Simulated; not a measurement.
# O2 on TiO2(111): molecular dynamics

Purpose: to shoot the molecule at the surface and see whether it bounces, sticks or breaks. Runs: 40 steps of 1 fs at constant energy. The slab cell is 1×1, and the molecule starts well above it. It comes in with 1.5 eV at 20° from the normal, on a surface at rest.

Program: an electronic-structure code. Level of theory: DFT PBE, plane waves, PAW, scalar-relativistic, collinear spin. These are calculated values, not measurements.

### 1 Starting point

The cell holds 20 atoms (O14Ti6): a = 5.476 Å, b = 5.476 Å, c = 20.720 Å, α = 90.00°, β = 90.00°, γ = 72.94°.

Coordinates:

```xyz
20
Lattice="5.4758 0.0000 0.0000 1.6065 5.2349 0.0000 0.0000 0.0000 20.7197" Properties=species:S:1:pos:R:3 pbc="T T T"
Ti    0.0000    0.0000    1.0000
Ti    2.7379    2.0237    2.0961
O     1.1782    0.8709    2.3351
O     1.5597    3.6177    2.0961
O     4.2976    3.1766    1.8572
O     3.9161    0.4297    2.0961
Ti    5.4758    4.0474    3.1923
Ti    1.1314    0.8362    4.2884
O     6.6540    4.9183    4.5274
O     5.4290    2.4303    4.2884
O     2.6911    1.9891    4.0495
O     3.9161    4.4771    4.2884
Ti    3.8693    2.8599    5.3846
Ti    6.6072    4.8836    6.4807
O     5.0475    3.7308    6.7197
O     3.8225    1.2428    6.4807
O     1.0846    0.8016    6.2418
O     2.3096    3.2896    6.4807
O     3.2113    4.3098   10.6938
O     2.0405    3.7001   10.7438
```

### 2 Dynamics

40 steps of 1 fs at constant energy.

The input, input.yaml:

```yaml
crystal:
  lattice:
    - [5.475835, 0.0, 0.0]
    - [1.606542, 5.234863, 0.0]
    - [0.0, 0.0, 20.719677]
  atoms:
    - { symbol: Ti, position: [0.0, 0.0, 0.0482633] }
    - { symbol: Ti, position: [0.3865817, 0.3865817, 0.1011668] }
    - { symbol: O, position: [0.1663566, 0.1663566, 0.1126998] }
    - { symbol: O, position: [0.0820817, 0.6910817, 0.1011668] }
    - { symbol: O, position: [0.6068069, 0.6068069, 0.0896338] }
    - { symbol: O, position: [0.6910817, 0.0820817, 0.1011668] }
    - { symbol: Ti, position: [0.7731635, 0.7731635, 0.1540703] }
    - { symbol: Ti, position: [0.1597452, 0.1597452, 0.2069738] }
    - { symbol: O, position: [0.93952, 0.93952, 0.2185068] }
    - { symbol: O, position: [0.8552452, 0.4642452, 0.2069738] }
    - { symbol: O, position: [0.3799704, 0.3799704, 0.1954409] }
    - { symbol: O, position: [0.4642452, 0.8552452, 0.2069738] }
    - { symbol: Ti, position: [0.546327, 0.546327, 0.2598773] }
    - { symbol: Ti, position: [0.9329087, 0.9329087, 0.3127808] }
    - { symbol: O, position: [0.7126835, 0.7126835, 0.3243138] }
    - { symbol: O, position: [0.6284087, 0.2374087, 0.3127808] }
    - { symbol: O, position: [0.1531339, 0.1531339, 0.3012479] }
    - { symbol: O, position: [0.2374087, 0.6284087, 0.3127808] }
    - { symbol: O, position: [0.344912, 0.8232874, 0.5161187], spin: 1.0 }
    - { symbol: O, position: [0.1652718, 0.7068271, 0.5185319] }
magnetization:
  spin_polarized: true
basis:
  ecutwfc: 420.0
kpoints:
  mp_grid: { grid: [2, 2, 1] }
hamiltonian:
  xc: pbe
  pseudopotentials: { kind: paw, paw: { folder: soft_1 } }
scf:
  occupations: { method: fermi_dirac, width: 0.02 }
  lower_state_search: "off"
md:
  timestep: 1
  n_steps: 40
  ensemble: nve
  initial_velocities: zero
  seed: 979364
  initial_site_velocities:
    - { site: 18, velocity: [0.010287, 0.0, -0.028263] }
    - { site: 19, velocity: [0.010287, 0.0, -0.028263] }
  constraints: [{ sites: [0, 1, 2, 3, 4, 5] }]
```

Run with:

```bash
dft run input.yaml --threads 2 --pin off --max-ram 5120MiB --backend cpu --events-out ev --progress --plain --runs-dir out
```

The log of the run (excerpt; [...] marks lines left out):

```text
Warning: md: disabling space-group detection — thermal motion breaks the input geometry's symmetry, so no spatial operation reduces the k-mesh or symmetrises the density; time reversal is kept, so that k and −k are solved as one point where they differ and the mesh holds both, and exact [...]
Warning: RAYON_NUM_THREADS=2 ignored (pool sized by the plan → 2); use --threads N
[...]
Pseudopotentials: kind: paw
Pseudopotential: Ti, paw, valence charge 12, recommended cutoff 420 eV (normal), <dir>
Pseudopotential: O, paw, valence charge 6, recommended cutoff 420 eV (normal), <dir>
Functional definition: PBE
[...]
Crystal: 20 atoms, lattice volume = 593.935 Å³
Basis set: ecut = 420 eV, 11549 PW (Γ), exchange–correlation on 80×80×288 points (8 copies of the dense FFT grid, shifted against one another)
Bands: 99, of which v1, the nominal top of the filled ones, is band 78 counted from 1 (77 counted from 0)
Symmetry: 1 space group operations
k-points: 4
[...]
Starting moments: Σ|m| = 1 μB on 1 of 20 sites
[...]
SCF iter   1: F=—  HF=-22987.189941 eV  |F-HF|=—  |Δ(HF+E_count)|=         —  Δρ=7.49e-2 (↑7.49e-2 ↓7.32e-2)  dr2=1.86e2  dr2_m=1.22e0  M=2.000 μB ∫|m|=2.010 μB  β_m=1.00  ethr=3.10e-3  ⟨swp⟩=5.0  Hψ=2808  notcnv=0  defer=12
[...]
spin=Collinear: Resta preconditioning applied to the charge; magnetization (m = ρ↑ − ρ↓) channel mixes plain (no charge-response kernel on spin).
[...]
spin-set hold released at iteration 9 (site moments contracting): the magnetisation degrees of freedom join the quasi-Newton model from the next iteration; the mixer history was flushed
[...]
SCF iter  32: F=—  HF=-22949.894222 eV  |F-HF|=—  |Δ(HF+E_count)|=   2.19e-2  Δρ=6.40e-3 (↑5.88e-3 ↓6.40e-3)  dr2=6.73e-1  dr2_m=1.69e-1  M=3.177 μB ∫|m|=3.404 μB  β_m=0.04  ethr=2.54e-6  ⟨swp⟩=2.1  Hψ=1406  notcnv=0  defer=84  recentre
[...]
NSCF: frozen V_eff on 4 k-points
md step     0: t =     0.00 fs  T =   828.9 K  F+E_penalty+E_count = -22950.27882400 eV  E_kin = 1.500022 eV  conserved = -22948.77880242 eV  (59 SCF iters)
[...]
Starting moments: Σ|m| = 1 μB on 1 of 20 sites; this step starts from the density that it was given
[...]
```

Caution: the run may have ended on a state that is not the lowest.

### 3 The log goes on: dynamics from the start

The log, continued (excerpt; [...] marks lines left out):

```text
spin=Collinear: Resta preconditioning applied to the charge; magnetization (m = ρ↑ − ρ↓) channel mixes plain (no charge-response kernel on spin).
md step     1: t =     1.00 fs  T =   844.0 K  F+E_penalty+E_count = -22950.30638898 eV  E_kin = 1.527408 eV  conserved = -22948.77898074 eV  (11 SCF iters)
[...]
md step    11: t =    11.00 fs  T =  1470.1 K  F+E_penalty+E_count = -22951.44021976 eV  E_kin = 2.660417 eV  conserved = -22948.77980296 eV  (16 SCF iters)
[...]
md step    21: t =    21.00 fs  T =  1809.8 K  F+E_penalty+E_count = -22952.07840451 eV  E_kin = 3.275152 eV  conserved = -22948.80325281 eV  (11 SCF iters)
[...]
md step    31: t =    31.00 fs  T =  1851.4 K  F+E_penalty+E_count = -22952.15486331 eV  E_kin = 3.350349 eV  conserved = -22948.80451416 eV  (16 SCF iters)
[...]
Spin contamination: 0.0134 ħ² per cell (⟨S²⟩ above its minimum at these occupations)
[...]
Free energy (F): -22952.010451 eV
[...]
E sigma→0 (E₀):  -22952.006027 eV
Entropy (-TS):   -0.008848 eV (-0.442 meV/atom)
Fermi energy:    0.085687 eV
[...]
--- Forces (eV/Å), atoms counted from 1 ---
  atom   1  Ti    -0.83287007    -0.61557691     8.48561507
  atom   2  Ti     1.94305821     1.43653469     4.27386468
  atom   3  O     -1.58873620    -1.17408024    -4.35539632
  atom   4  O      0.13963995     1.72059898    -3.50704452
  atom   5  O     -1.02599730    -0.75848846    -0.87074425
  atom   6  O      1.68580127    -0.37120069    -3.50677301
  atom   7  Ti     0.13389400     0.09857264    -1.30195590
  atom   8  Ti     1.29138429     0.95481754     0.87960139
[...]
--- Band table (eV; the first three rows and the last of 8) ---
[...]
--- MD trajectory: 40 steps, t = 0.0 → 40.0 fs ---
  final state: T = 1771.6 K   F+E_penalty+E_count = -22952.01045085 eV   E_kin = 3.205946 eV
  conserved energy: peak-to-peak 2.940e-2 eV (1.470e-3 eV/atom) over 40.0 fs
```

Run time: 30 min. Hardware: 2 threads of AMD EPYC 7R43 (Zen 3), shared host; peak memory 1.8 GiB.

### 4 The trajectory

The trajectory, every 3 steps (energies from step 0); msd is the mean square displacement from the start, of the atoms that may move:

| time (fs) | T (K) | potential energy change (meV/atom) | total energy change (meV/atom) | height over the top layer (Å) | msd O (Å²) | msd Ti (Å²) |
| --- | --- | --- | --- | --- | --- | --- |
| 0.0 | 829 | 0.0 | 0.00 | 4.00 | 0.000 | 0.000 |
| 3.0 | 954 | -11.4 | -0.08 | 3.91 | 0.002 | 0.000 |
| 6.0 | 1206 | -34.4 | -0.28 | 3.83 | 0.007 | 0.000 |
| 9.0 | 1355 | -47.8 | -0.16 | 3.74 | 0.017 | 0.001 |
| 12.0 | 1577 | -67.8 | -0.11 | 3.66 | 0.031 | 0.003 |
| 15.0 | 1903 | -97.5 | -0.34 | 3.57 | 0.049 | 0.006 |
| 18.0 | 1940 | -100.8 | -0.20 | 3.49 | 0.072 | 0.011 |
| 21.0 | 1810 | -90.0 | -1.22 | 3.40 | 0.100 | 0.019 |
| 24.0 | 1743 | -83.8 | -1.13 | 3.32 | 0.131 | 0.029 |
| 27.0 | 1830 | -91.8 | -1.29 | 3.23 | 0.164 | 0.040 |
| 30.0 | 1873 | -95.8 | -1.38 | 3.15 | 0.199 | 0.052 |
| 33.0 | 1830 | -91.7 | -1.12 | 3.06 | 0.235 | 0.064 |
| 36.0 | 1931 | -101.2 | -1.44 | 2.98 | 0.273 | 0.077 |
| 39.0 | 1851 | -93.8 | -1.36 | 2.89 | 0.314 | 0.090 |
| 40.0 | 1772 | -86.6 | -1.29 | 2.87 | 0.329 | 0.095 |

time (fs), T (K) and a bar:
```
      0.0        829 
      2.0        888 ##
      3.0        954 ###
      5.0       1125 ########
      7.0       1271 ############
      9.0       1355 ##############
     10.0       1400 ###############
     12.0       1577 ####################
     14.0       1814 ##########################
     16.0       1953 ##############################
     17.0       1962 ##############################
     19.0       1901 ############################
     21.0       1810 ##########################
     23.0       1747 ########################
     24.0       1743 ########################
     26.0       1791 #########################
     28.0       1862 ###########################
     30.0       1873 ############################
     31.0       1851 ###########################
     33.0       1830 ###########################
     35.0       1898 ############################
     37.0       1938 #############################
     38.0       1910 #############################
     40.0       1772 #########################
```

### 5 Snapshots as a file

Positions (Å) and forces (eV/Å):

```xyz
20
Lattice="5.476 0.000 0.000 1.607 5.235 0.000 0.000 0.000 20.720" Properties=species:S:1:pos:R:3:forces:R:3 pbc="T T T" time_fs=8.0 T=1318 dE=-0.8896
Ti    0.000    0.000    1.000   -0.274   -0.203    6.123
Ti    2.738    2.024    2.096    2.658    1.965    3.699
O     1.178    0.871    2.335   -1.028   -0.760   -4.213
O     1.560    3.618    2.096    0.719    0.641   -3.160
O     4.298    3.177    1.857   -1.700   -1.257   -0.657
O     3.916    0.430    2.096    0.824    0.499   -3.160
Ti    5.464    4.038    3.207   -1.814   -1.341    2.075
Ti    1.128    0.834    4.318   -0.512   -0.378    4.231
O     6.647    4.913    4.516   -0.217   -0.160   -0.572
O     5.440    2.436    4.268    0.401    0.231   -0.870
O     2.691    1.989    3.995    0.220    0.163   -2.310
O     3.925    4.486    4.268    0.339    0.315   -0.870
Ti    3.867    2.858    5.411   -0.455   -0.338    3.920
Ti    6.608    4.884    6.472   -0.130   -0.093   -1.199
O     5.051    3.734    6.706    0.081    0.062   -0.724
O     3.850    1.233    6.474    1.270   -0.257   -0.476
O     1.069    0.790    6.214   -0.516   -0.383   -1.359
O     2.308    3.319    6.474    0.126    1.294   -0.468
O     3.228    4.276   10.470    3.283    1.698   -0.133
O     2.188    3.734   10.515   -3.274   -1.700    0.124
20
Lattice="5.476 0.000 0.000 1.607 5.235 0.000 0.000 0.000 20.720" Properties=species:S:1:pos:R:3:forces:R:3 pbc="T T T" time_fs=16.0 T=1953 dE=-2.0403
Ti    0.000    0.000    1.000   -0.451   -0.334    7.363
Ti    2.738    2.024    2.096    2.505    1.851    2.483
O     1.178    0.871    2.335   -1.696   -1.253   -4.676
O     1.560    3.618    2.096    0.555    1.331   -3.557
O     4.298    3.177    1.857   -1.526   -1.128   -0.917
O     3.916    0.430    2.096    1.435    0.140   -3.557
Ti    5.429    4.013    3.245   -1.344   -0.993    0.499
Ti    1.119    0.827    4.397   -0.276   -0.204    1.008
O     6.633    4.902    4.485    0.313    0.231    0.074
O     5.465    2.448    4.217    0.029   -0.376    0.177
O     2.698    1.994    3.860    0.469    0.347    0.400
O     3.944    4.507    4.217   -0.351    0.138    0.177
Ti    3.858    2.852    5.486   -0.342   -0.254    2.589
Ti    6.605    4.883    6.449   -0.726   -0.533   -1.258
O     5.061    3.740    6.665   -0.046   -0.032   -0.512
O     3.926    1.215    6.450    0.457    0.499   -0.373
O     1.034    0.764    6.141    0.376    0.278    0.460
O     2.313    3.397    6.450    0.611    0.292   -0.369
O     3.334    4.287   10.244   -0.384   -0.211    0.022
O     2.247    3.722   10.289    0.393    0.211   -0.033
20
Lattice="5.476 0.000 0.000 1.607 5.235 0.000 0.000 0.000 20.720" Properties=species:S:1:pos:R:3:forces:R:3 pbc="T T T" time_fs=24.0 T=1743 dE=-1.6769
Ti    0.000    0.000    1.000   -0.661   -0.489    8.455
Ti    2.738    2.024    2.096    2.261    1.671   -0.114
O     1.178    0.871    2.335   -2.263   -1.672   -4.997
O     1.560    3.618    2.096    0.310    2.032   -3.855
O     4.298    3.177    1.857   -1.173   -0.867   -1.179
O     3.916    0.430    2.096    2.033   -0.300   -3.855
Ti    5.378    3.975    3.289   -0.439   -0.325   -1.308
Ti    1.107    0.818    4.484    0.254    0.188   -4.645
O     6.630    4.901    4.455    0.632    0.466    0.646
O     5.494    2.443    4.173   -0.089   -1.178    1.161
O     2.722    2.012    3.743    0.366    0.271    3.944
O     3.948    4.535    4.173   -1.153    0.261    1.160
Ti    3.846    2.843    5.596    0.394    0.296    0.736
Ti    6.591    4.872    6.410   -1.923   -1.420   -1.081
O     5.073    3.750    6.602    0.302    0.224    0.023
O     4.019    1.216    6.411   -0.506    0.755    0.228
O     1.013    0.749    6.098    1.072    0.793    4.470
O     2.341    3.486    6.412    0.576   -0.708    0.224
O     3.454    4.306   10.016   -4.121   -2.146    0.171
O     2.293    3.704   10.063    4.128    2.149   -0.181
20
Lattice="5.476 0.000 0.000 1.607 5.235 0.000 0.000 0.000 20.720" Properties=species:S:1:pos:R:3:forces:R:3 pbc="T T T" time_fs=32.0 T=1831 dE=-1.8368
Ti    0.000    0.000    1.000   -0.799   -0.591    8.786
Ti    2.738    2.024    2.096    2.087    1.542    1.048
O     1.178    0.871    2.335   -2.160   -1.597   -4.821
O     1.560    3.618    2.096    0.144    2.146   -3.800
O     4.298    3.177    1.857   -1.025   -0.757   -1.170
O     3.916    0.430    2.096    2.094   -0.492   -3.800
Ti    5.320    3.932    3.319    0.071    0.052   -1.729
Ti    1.097    0.811    4.521    0.647    0.479   -2.529
O     6.649    4.915    4.446    0.139    0.102    0.454
O     5.519    2.398    4.170   -0.304   -0.482    1.093
O     2.760    2.040    3.761    0.066    0.050    2.976
O     3.912    4.573    4.170   -0.551   -0.150    1.093
Ti    3.838    2.837    5.716    0.554    0.415   -2.131
Ti    6.554    4.845    6.358   -0.726   -0.530   -0.859
O     5.097    3.768    6.541    0.475    0.351    1.135
O     4.094    1.240    6.383   -0.975   -0.254    1.245
O     1.031    0.762    6.200    0.770    0.569    1.762
O     2.387    3.551    6.384   -0.520   -0.862    1.240
O     3.463    4.267    9.794    6.417    3.296   -0.216
O     2.450    3.743    9.832   -6.403   -3.287    0.222
20
Lattice="5.476 0.000 0.000 1.607 5.235 0.000 0.000 0.000 20.720" Properties=species:S:1:pos:R:3:forces:R:3 pbc="T T T" time_fs=40.0 T=1772 dE=-1.7316
Ti    0.000    0.000    1.000   -0.833   -0.616    8.486
Ti    2.738    2.024    2.096    1.943    1.437    4.274
O     1.178    0.871    2.335   -1.589   -1.174   -4.355
O     1.560    3.618    2.096    0.140    1.721   -3.507
O     4.298    3.177    1.857   -1.026   -0.758   -0.871
O     3.916    0.430    2.096    1.686   -0.371   -3.507
Ti    5.263    3.890    3.327    0.134    0.099   -1.302
Ti    1.097    0.810    4.527    1.291    0.955    0.880
O     6.673    4.932    4.454   -0.610   -0.451   -0.348
O     5.532    2.338    4.206   -0.693    1.168    0.368
O     2.799    2.069    3.886   -0.403   -0.298   -0.414
O     3.859    4.603    4.206    0.913   -1.006    0.368
Ti    3.837    2.836    5.809    0.359    0.267   -3.528
Ti    6.509    4.811    6.295    1.538    1.131   -0.017
O     5.135    3.797    6.522   -0.627   -0.467    1.699
O     4.134    1.256    6.401   -0.889   -1.036    1.756
O     1.077    0.796    6.371   -0.088   -0.065   -1.750
O     2.414    3.584    6.402   -1.251   -0.551    1.721
O     3.606    4.296    9.567   -2.893   -1.491    0.131
O     2.472    3.714    9.605    2.899    1.506   -0.082
```

### 6 What came out

| quantity | value |
| --- | --- |
| lowest height of the centre of mass | 2.87 Å over the top layer's first level, at 40.0 fs |
| shortest distance to a slab atom | 3.21 Å |
| length | 40 steps of 1 fs |
| temperature, first and last step | 829 and 1772 K |
| temperature, second half | mean 1838 K, from 1743 to 1938 K |
| potential energy, second half | -93 meV/atom from the start |
| largest change of the total energy | 1.47 meV/atom |
| mean square displacement, second half | O 0.203, Ti 0.053 Å² |

In words: The molecule's centre of mass comes down from 4.00 Å to 2.87 Å and is still falling when the run ends, so its fate is open. Its shortest distance to a slab atom is 3.21 Å. The total energy strays from its start by at most 1.47 meV/atom, 1.0 % of the mean kinetic energy, so a step of 1 fs is short enough over this time. The atom that moves most swings out by 1.22 Å (the median distance to the nearest neighbour, bonds to H left out, is 1.95 Å), and none ends a neighbour distance from its start. The printed temperature only measures the kinetic energy here. Kinetic energy grows to 3.0 eV on average, more than the molecule brought: the slab or molecule was not relaxed and heats itself. The run is too short to decide the outcome. Averages from a run of 40 fs with 20 atoms are rough.
